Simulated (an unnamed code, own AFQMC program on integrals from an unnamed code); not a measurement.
# Ge2H6O+ (doublet): quantum Monte Carlo beside coupled cluster as a vertical ion, def2-TZVP

How near does AFQMC come to the top of the ladder for Ge2H6O+ (doublet)?

Computed with the unnamed code, Gaussian basis, and an in-house AFQMC program on its integrals; all values are calculated. Level: def2-TZVP, frozen cores.

The runs, in order: PBE (unrestricted); CCSD(T) on UHF; r2SCAN (unrestricted); CCSD(T) on UHF; PBE0 (unrestricted); B3LYP (unrestricted); wB97M-V (unrestricted); B2PLYP (unrestricted); CCSD(T) on UHF; Phaseless AFQMC, CISD trial on UHF.

## Step 1: The geometry

The geometry is that of the parent species, a PBE0/def2-SVP stationary point (not a proven minimum); the ion is not relaxed. No spin-orbit coupling is included. The filled d shell of Ge may be among the frozen orbitals whatever the setting's name suggests; the logs give the count.

9 atoms, charge 1, spin multiplicity 2.

Atoms are counted from 1 here; the program's logs count them from 0.

Bond lengths: Ge1–O2 1.777 Å, Ge1–H4 1.543 Å, Ge1–H5 1.535 Å, Ge1–H6 1.543 Å, O2–Ge3 1.777 Å, Ge3–H7 1.535 Å, Ge3–H8 1.543 Å, Ge3–H9 1.543 Å. Angles: O2–Ge1–H4 109.4°, O2–Ge1–H5 105.8°, O2–Ge1–H6 109.4°, H4–Ge1–H5 111.1°, H4–Ge1–H6 109.9°, H5–Ge1–H6 111.1°, Ge1–O2–Ge3 130.4°, O2–Ge3–H7 105.8°, O2–Ge3–H8 109.4°, O2–Ge3–H9 109.4°, H7–Ge3–H8 111.1°, H7–Ge3–H9 111.1°, H8–Ge3–H9 109.9°.

## Step 2: PBE (unrestricted)

Input file in.yaml:

```yaml
crystal:
  periodic: [false, false, false]
  atoms:
    - {symbol: Ge, position_ang: [-0.717764, 1.088162, -0.939396]}
    - {symbol: O, position_ang: [0.696944, 0.200929, -0.333221]}
    - {symbol: Ge, position_ang: [0.816767, -1.074727, 0.897360]}
    - {symbol: H, position_ang: [-1.721143, 0.091879, -1.557860]}
    - {symbol: H, position_ang: [-0.180230, 2.061019, -1.998580]}
    - {symbol: H, position_ang: [-1.384023, 1.848655, 0.226621]}
    - {symbol: H, position_ang: [2.305289, -1.442749, 0.976033]}
    - {symbol: H, position_ang: [-0.033552, -2.287188, 0.462918]}
    - {symbol: H, position_ang: [0.306112, -0.532378, 2.249025]}
basis:
  gaussian: {orbitals: def2-TZVP}
total_charge: 1
magnetization: {spin_polarized: true, initial_magnetization: 1}
hamiltonian: {xc: {name: PBE}}
output: {orbitals: {seedname: orbitals}}
```

Launch:

```sh
$ dft run in.yaml --threads 1 --pin off --events-out ev --progress --plain --max-ram 5632MiB --backend cpu
```

The program printed:

```text
Functional definition: PBE
  name "PBE"
  cite "Perdew, Burke & Ernzerhof, Phys. Rev. Lett. 77, 3865 (1996) doi:10.1103/PhysRevLett.77.3865"
  parent pbe
  parameter kappa = 0.804
  parameter beta = 0.06672455060314922
  exchange = pbe_x(kappa = kappa, mu = beta*pi^2/3)
  correlation = pbe_c(beta = beta)
1131 factors; their error is unknown
mean field evaluation 1: about -115134.3761 eV, gradient 7.5e1 eV
mean field evaluation 2: about -114959.4191 eV, gradient 1.5e2 eV
mean field evaluation 4: about -115149.4615 eV, gradient 2.4e1 eV
mean field evaluation 8: about -115153.1520 eV, gradient 2.0e0 eV
mean field evaluation 16: about -115153.1628 eV, gradient 6.8e-3 eV
mean field evaluation 32: about -115152.8408 eV, gradient 4.9e0 eV
mean field -115153.16278900 eV, -4231.8006788788 hartree, gradient 9.4e-6 eV, S^2 0.754069; 5 other end points of the search recorded, 0 dependent functions left out
reference -115153.16283181 eV, -4231.8006804520 hartree; 39, 38 occupied and 124, 125 virtual orbitals, 1131 factors
Total energy: -115153.16283181 eV, -4231.8006804520 hartree
```

Run time: 14 s. Hardware: 1 thread of AMD EPYC 7R13 (Zen 3), shared host; peak memory 2.6 GiB.

From the report: ⟨S²⟩ of the determinant 0.754 (pure doublet: 0.75).

## Step 3: CCSD(T) on UHF

in.yaml, as its differences from that of step 2:

```diff
@@ -16,3 +16,2 @@
 magnetization: {spin_polarized: true, initial_magnetization: 1}
-hamiltonian: {xc: {name: PBE}}
-output: {orbitals: {seedname: orbitals}}
+correlation: {method: ccsd_t, electrons: outside_noble_gas, hamiltonian_folder: ham}
```

Launch:

```sh
$ dft run in.yaml --threads 1 --pin off --events-out ev --progress --plain --max-ram 16896MiB --backend cuda --devices 0, --max-vram 18GiB
```

The program printed, cut to the lines that bear on the results:

```text
Functional definition: HF
  name "HF"
  cite "Fock, Z. Phys. 61, 126 (1930) doi:10.1007/BF01340294"
  parent pbe
[...]
1150 factors; integrals over basis functions are off by at most 9.7e-4 eV
[...]
mean field -115071.80936923 eV, -4228.8109958455 hartree, gradient 1.7e-6 eV, S^2 0.762601; 8 other end points of the search recorded, 0 dependent functions left out
determinant -115071.80936923 eV, -4228.8109958455 hartree, with singles and doubles -115084.74301089 eV, -4229.2862984098 hartree
determinant -115071.34389451 eV, -4228.7938899649 hartree, with singles and doubles -115084.31740352 eV, -4229.2706576272 hartree
determinant -115069.01587356 eV, -4228.7083367731 hartree, with singles and doubles -115082.95706006 eV, -4229.2206659271 hartree
determinant -115069.00088720 eV, -4228.7077860346 hartree, with singles and doubles -115082.75245764 eV, -4229.2131469270 hartree
determinant -115068.86087971 eV, -4228.7026408542 hartree, with singles and doubles -115082.86881444 eV, -4229.2174229604 hartree
determinant -115071.80936923 eV, -4228.8109958455 hartree, with singles and doubles -115084.65337434 eV, -4229.2830043270 hartree
determinant -115071.34389451 eV, -4228.7938899649 hartree, with singles and doubles -115084.23433323 eV, -4229.2676048505 hartree
29 core orbitals not correlated: weight in the atoms' cores, before any rotation towards them, 0.931 or more for the frozen orbitals, at most 0.068 for the correlated occupied ones
reference -115071.80936923 eV, -4228.8109958455 hartree; 10, 9 occupied and 124, 125 virtual orbitals, 1150 factors
second order -11.10836755 eV of doubles, -0.00000000 eV of singles
cycle   1  -12.84400464 eV  change    4.7e-7 eV  update   3.0e-6
perturbative correction -0.41424558 eV, -0.0152232441 hartree
Total energy: -115085.06761945 eV, -4229.2982275540 hartree
```

Wall time 24 s (1 × NVIDIA H100 80GB HBM3 with 1 thread of AMD EPYC 7R13 (Zen 3), shared host); peak host memory 2.6 GiB.

From the report: ⟨S²⟩ of the determinant 0.763 (pure doublet: 0.75); correlation -13.2583 eV; T1 0.046; largest double amplitude 0.03.

This run also writes the integrals to the folder ham.

## Step 4: r2SCAN (unrestricted)

in.yaml, as its differences from that of step 3:

```diff
@@ -16,2 +16,2 @@
 magnetization: {spin_polarized: true, initial_magnetization: 1}
-correlation: {method: ccsd_t, electrons: outside_noble_gas, hamiltonian_folder: ham}
+hamiltonian: {xc: {name: r2SCAN}}
```

Launch:

```sh
$ dft run in.yaml --threads 1 --pin off --events-out ev --progress --plain --max-ram 5632MiB --backend cpu
```

The program printed, cut to the lines that bear on the results:

```text
Functional definition: r2SCAN
  name "r2SCAN"
  cite "Furness, Kaplan, Ning, Perdew & Sun, J. Phys. Chem. Lett. 11, 8208 (2020) doi:10.1021/acs.jpclett.0c02405"
  cite "Furness, Kaplan, Ning, Perdew & Sun, J. Phys. Chem. Lett. 11, 9248 (2020) doi:10.1021/acs.jpclett.0c03077"
  parent r2scan
[...]
1131 factors; their error is unknown
[...]
mean field -115171.23158699 eV, -4232.4646949572 hartree, gradient 6.3e-6 eV, S^2 0.759380; 5 other end points of the search recorded, 0 dependent functions left out
reference -115171.23160154 eV, -4232.4646954921 hartree; 39, 38 occupied and 124, 125 virtual orbitals, 1131 factors
Total energy: -115171.23160154 eV, -4232.4646954921 hartree
```

Wall time 31 s (1 thread of AMD EPYC 7R13 (Zen 3), shared host); peak memory 2.6 GiB.

From the report: ⟨S²⟩ of the determinant 0.759 (pure doublet: 0.75).

## Step 5: CCSD(T) on UHF

in.yaml, as its differences from that of step 4:

```diff
@@ -13,5 +13,5 @@
 basis:
-  gaussian: {orbitals: def2-TZVP}
+  gaussian: {orbitals: def2-TZVPP}
 total_charge: 1
 magnetization: {spin_polarized: true, initial_magnetization: 1}
-hamiltonian: {xc: {name: r2SCAN}}
+correlation: {method: ccsd_t, electrons: outside_noble_gas}
```

Launch:

```sh
$ dft run in.yaml --threads 1 --pin off --events-out ev --progress --plain --max-ram 16896MiB --backend cuda --devices 0, --max-vram 18GiB
```

The program printed, cut to the lines that bear on the results:

```text
Functional definition: HF
  name "HF"
  cite "Fock, Z. Phys. 61, 126 (1930) doi:10.1007/BF01340294"
  parent pbe
[...]
1288 factors; integrals over basis functions are off by at most 7.6e-4 eV
[...]
mean field -115071.84420388 eV, -4228.8122759953 hartree, gradient 3.1e-6 eV, S^2 0.762592; 8 other end points of the search recorded, 0 dependent functions left out
determinant -115071.84420388 eV, -4228.8122759953 hartree, with singles and doubles -115085.22060950 eV, -4229.3038498350 hartree
determinant -115071.37847510 eV, -4228.7951607782 hartree, with singles and doubles -115084.79411020 eV, -4229.2881762748 hartree
determinant -115069.04974752 eV, -4228.7095816183 hartree, with singles and doubles -115083.39576640 eV, -4229.2367880877 hartree
determinant -115069.03549027 eV, -4228.7090576738 hartree, with singles and doubles -115083.20483313 eV, -4229.2297714196 hartree
determinant -115068.89506225 eV, -4228.7038970391 hartree, with singles and doubles -115083.30623134 eV, -4229.2334977352 hartree
determinant -115071.84420388 eV, -4228.8122759953 hartree, with singles and doubles -115085.01705720 eV, -4229.2963694260 hartree
determinant -115071.37847510 eV, -4228.7951607782 hartree, with singles and doubles -115084.59696958 eV, -4229.2809314904 hartree
29 core orbitals not correlated: weight in the atoms' cores, before any rotation towards them, 0.931 or more for the frozen orbitals, at most 0.068 for the correlated occupied ones
reference -115071.84420388 eV, -4228.8122759953 hartree; 10, 9 occupied and 172, 173 virtual orbitals, 1288 factors
second order -11.50440986 eV of doubles, -0.00000000 eV of singles
cycle   1  -13.17285321 eV  change    1.2e-7 eV  update   2.8e-6
perturbative correction -0.42424502 eV, -0.0155907169 hartree
Total energy: -115085.44130211 eV, -4229.3119601386 hartree
```

Wall time 38 s (1 × NVIDIA H100 80GB HBM3 with 1 thread of AMD EPYC 7R13 (Zen 3), shared host); peak host memory 2.6 GiB.

From the report: ⟨S²⟩ of the determinant 0.763 (pure doublet: 0.75); correlation -13.5971 eV; T1 0.044; largest double amplitude 0.03.

## Step 6: PBE0 (unrestricted)

in.yaml, as its differences from that of step 5:

```diff
@@ -13,5 +13,6 @@
 basis:
-  gaussian: {orbitals: def2-TZVPP}
+  gaussian: {orbitals: def2-TZVP}
 total_charge: 1
 magnetization: {spin_polarized: true, initial_magnetization: 1}
-correlation: {method: ccsd_t, electrons: outside_noble_gas}
+hamiltonian: {xc: {name: PBE0}}
+output: {orbitals: {seedname: orbitals}}
```

Launch:

```sh
$ dft run in.yaml --threads 1 --pin off --events-out ev --progress --plain --max-ram 5632MiB --backend cpu
```

The program printed, cut to the lines that bear on the results:

```text
Functional definition: PBE0
  name "PBE0"
  cite "Adamo & Barone, J. Chem. Phys. 110, 6158 (1999) doi:10.1063/1.478522"
  cite "Perdew, Burke & Ernzerhof, Phys. Rev. Lett. 77, 3865 (1996) doi:10.1103/PhysRevLett.77.3865"
  parent pbe
[...]
1217 factors; their error is unknown
[...]
mean field -115155.96832400 eV, -4231.9037803882 hartree, gradient 1.1e-5 eV, S^2 0.759972; 4 other end points of the search recorded, 0 dependent functions left out
reference -115155.96835553 eV, -4231.9037815469 hartree; 39, 38 occupied and 124, 125 virtual orbitals, 1217 factors
Total energy: -115155.96835553 eV, -4231.9037815469 hartree
```

Run time: 21 s. Hardware: 1 thread of AMD EPYC 7R13 (Zen 3), shared host; peak memory 2.6 GiB.

From the report: ⟨S²⟩ of the determinant 0.760 (pure doublet: 0.75).

## Step 7: B3LYP (unrestricted)

in.yaml, as its differences from that of step 6:

```diff
@@ -16,3 +16,2 @@
 magnetization: {spin_polarized: true, initial_magnetization: 1}
-hamiltonian: {xc: {name: PBE0}}
-output: {orbitals: {seedname: orbitals}}
+hamiltonian: {xc: {name: B3LYP}}
```

Launched as before.

The program printed, cut to the lines that bear on the results:

```text
Functional definition: B3LYP
  name "B3LYP"
  cite "Stephens, Devlin, Chabalowski & Frisch, J. Phys. Chem. 98, 11623 (1994) doi:10.1021/j100096a001"
  cite "Becke, Phys. Rev. A 38, 3098 (1988) doi:10.1103/PhysRevA.38.3098"
  cite "Lee, Yang & Parr, Phys. Rev. B 37, 785 (1988) doi:10.1103/PhysRevB.37.785"
  cite "Vosko, Wilk & Nusair, Can. J. Phys. 58, 1200 (1980) doi:10.1139/p80-159"
[...]
1193 factors; their error is unknown
[...]
mean field -115175.36396802 eV, -4232.6165571589 hartree, gradient 8.1e-6 eV, S^2 0.758863; 4 other end points of the search recorded, 0 dependent functions left out
reference -115175.36424660 eV, -4232.6165673967 hartree; 39, 38 occupied and 124, 125 virtual orbitals, 1193 factors
Total energy: -115175.36424660 eV, -4232.6165673967 hartree
```

Wall time 22 s (1 thread of AMD EPYC 7R13 (Zen 3), shared host); peak memory 2.6 GiB.

From the report: ⟨S²⟩ of the determinant 0.759 (pure doublet: 0.75).

(Continued in part 2 of 2.)
